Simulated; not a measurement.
Geometry optimisation, DFT PBE, scalar-relativistic, plane waves, PAW.

Input file:

```yaml
crystal:
  lattice:
    - [5.065, 0.0, 0.0]
    - [0.0, 5.065, 0.0]
    - [0.0, 0.0, 5.065]
  atoms:
    - { symbol: Zr, position: [0.0, 0.0, 0.0] }
    - { symbol: O, position: [0.25, 0.25, 0.25] }
    - { symbol: O, position: [0.75, 0.75, 0.75] }
    - { symbol: Zr, position: [0.5, 0.5, 0.0] }
    - { symbol: O, position: [0.75, 0.75, 0.25] }
    - { symbol: O, position: [0.25, 0.25, 0.75] }
    - { symbol: Zr, position: [0.5, 0.0, 0.5] }
    - { symbol: O, position: [0.75, 0.25, 0.75] }
    - { symbol: O, position: [0.25, 0.75, 0.25] }
    - { symbol: Zr, position: [0.0, 0.5, 0.5] }
    - { symbol: O, position: [0.25, 0.75, 0.75] }
    - { symbol: O, position: [0.75, 0.25, 0.25] }
    - { symbol: Li, position: [0.50920461, 0.00042928, -0.00698189], spin: 1.0 }
magnetization:
  spin_polarized: true
basis:
  ecutwfc: 420.0
kpoints:
  mp_grid: { grid: [3, 3, 3] }
hamiltonian:
  xc: pbe
scf:
  occupations: { method: gaussian, width: 0.02 }
  lower_state_search: "off"
relax:
  f_tol: 0.03
  max_steps: 60
  adjacent_minimum: "off"
```

Run as:

```bash
$ dft run input.yaml --threads 2 --pin off --max-ram 5120MiB --backend cpu --events-out ev --progress --plain --runs-dir out
```

**Question.** Where does it end, and by what steps?

**Answer.** It converged. The force dipped under the threshold on the way, but the program's further checks kept it going. Limits of this set-up: coarse k mesh, a small cell, in which the defect meets its images, a typed lattice constant that wasn't relaxed here. After 20 steps the energy has fallen by 0.191 eV; O3 moved furthest, 0.28 Å.

```json
{"step": "0", "energy less start (eV)": "0.0000", "largest force component (eV/Å)": "0.417", "accepted": "yes"}
{"step": "1", "energy less start (eV)": "-0.0828", "largest force component (eV/Å)": "0.128", "accepted": "yes"}
{"step": "2", "energy less start (eV)": "-0.0855", "largest force component (eV/Å)": "0.082", "accepted": "yes"}
{"step": "3", "energy less start (eV)": "-0.0865", "largest force component (eV/Å)": "0.006", "accepted": "yes"}
{"step": "4", "energy less start (eV)": "-0.0876", "largest force component (eV/Å)": "0.016", "accepted": "yes"}
{"step": "5", "energy less start (eV)": "-0.0910", "largest force component (eV/Å)": "0.027", "accepted": "yes"}
{"step": "6", "energy less start (eV)": "-0.1047", "largest force component (eV/Å)": "0.049", "accepted": "yes"}
{"step": "7", "energy less start (eV)": "-0.1705", "largest force component (eV/Å)": "0.121", "accepted": "yes"}
{"step": "8", "energy less start (eV)": "-0.1759", "largest force component (eV/Å)": "0.054", "accepted": "yes"}
{"step": "9", "energy less start (eV)": "-0.1800", "largest force component (eV/Å)": "0.055", "accepted": "yes"}
{"step": "10", "energy less start (eV)": "-0.1851", "largest force component (eV/Å)": "0.057", "accepted": "yes"}
{"step": "11", "energy less start (eV)": "-0.1862", "largest force component (eV/Å)": "0.036", "accepted": "yes"}
{"step": "12", "energy less start (eV)": "-0.1875", "largest force component (eV/Å)": "0.055", "accepted": "yes"}
{"step": "13", "energy less start (eV)": "-0.1715", "largest force component (eV/Å)": "0.256", "accepted": "no"}
{"step": "14", "energy less start (eV)": "-0.1891", "largest force component (eV/Å)": "0.055", "accepted": "yes"}
{"step": "15", "energy less start (eV)": "-0.1897", "largest force component (eV/Å)": "0.088", "accepted": "yes"}
{"step": "16", "energy less start (eV)": "-0.1908", "largest force component (eV/Å)": "0.036", "accepted": "yes"}
{"step": "17", "energy less start (eV)": "-0.1912", "largest force component (eV/Å)": "0.016", "accepted": "yes"}
{"step": "18", "energy less start (eV)": "-0.1914", "largest force component (eV/Å)": "0.016", "accepted": "yes"}
{"step": "19", "energy less start (eV)": "-0.1914", "largest force component (eV/Å)": "0.013", "accepted": "yes"}
{"step": "20", "energy less start (eV)": "-0.1915", "largest force component (eV/Å)": "0.006", "accepted": "yes"}
```

```xyz
13
Lattice="5.0650 0.0000 0.0000 0.0000 5.0650 0.0000 0.0000 0.0000 5.0650" Properties=species:S:1:pos:R:3
Zr 0.003 -0.008 -0.012
O 1.201 1.334 1.333
O 3.641 3.960 3.957
Zr 2.545 2.534 -0.012
O 3.890 3.711 1.368
O 1.397 1.140 3.916
Zr 2.545 -0.008 2.530
O 3.892 1.371 3.707
O 1.394 3.916 1.140
Zr 0.024 2.513 2.508
O 1.165 3.710 3.709
O 3.683 1.141 1.137
Li 2.525 0.014 0.009
```

Whether the end is a true minimum wasn't checked by a vibrational analysis.

Time of the run: 3.5 min on 2 threads of Arm Neoverse V2 (shared host), peak memory 0.49 GiB.
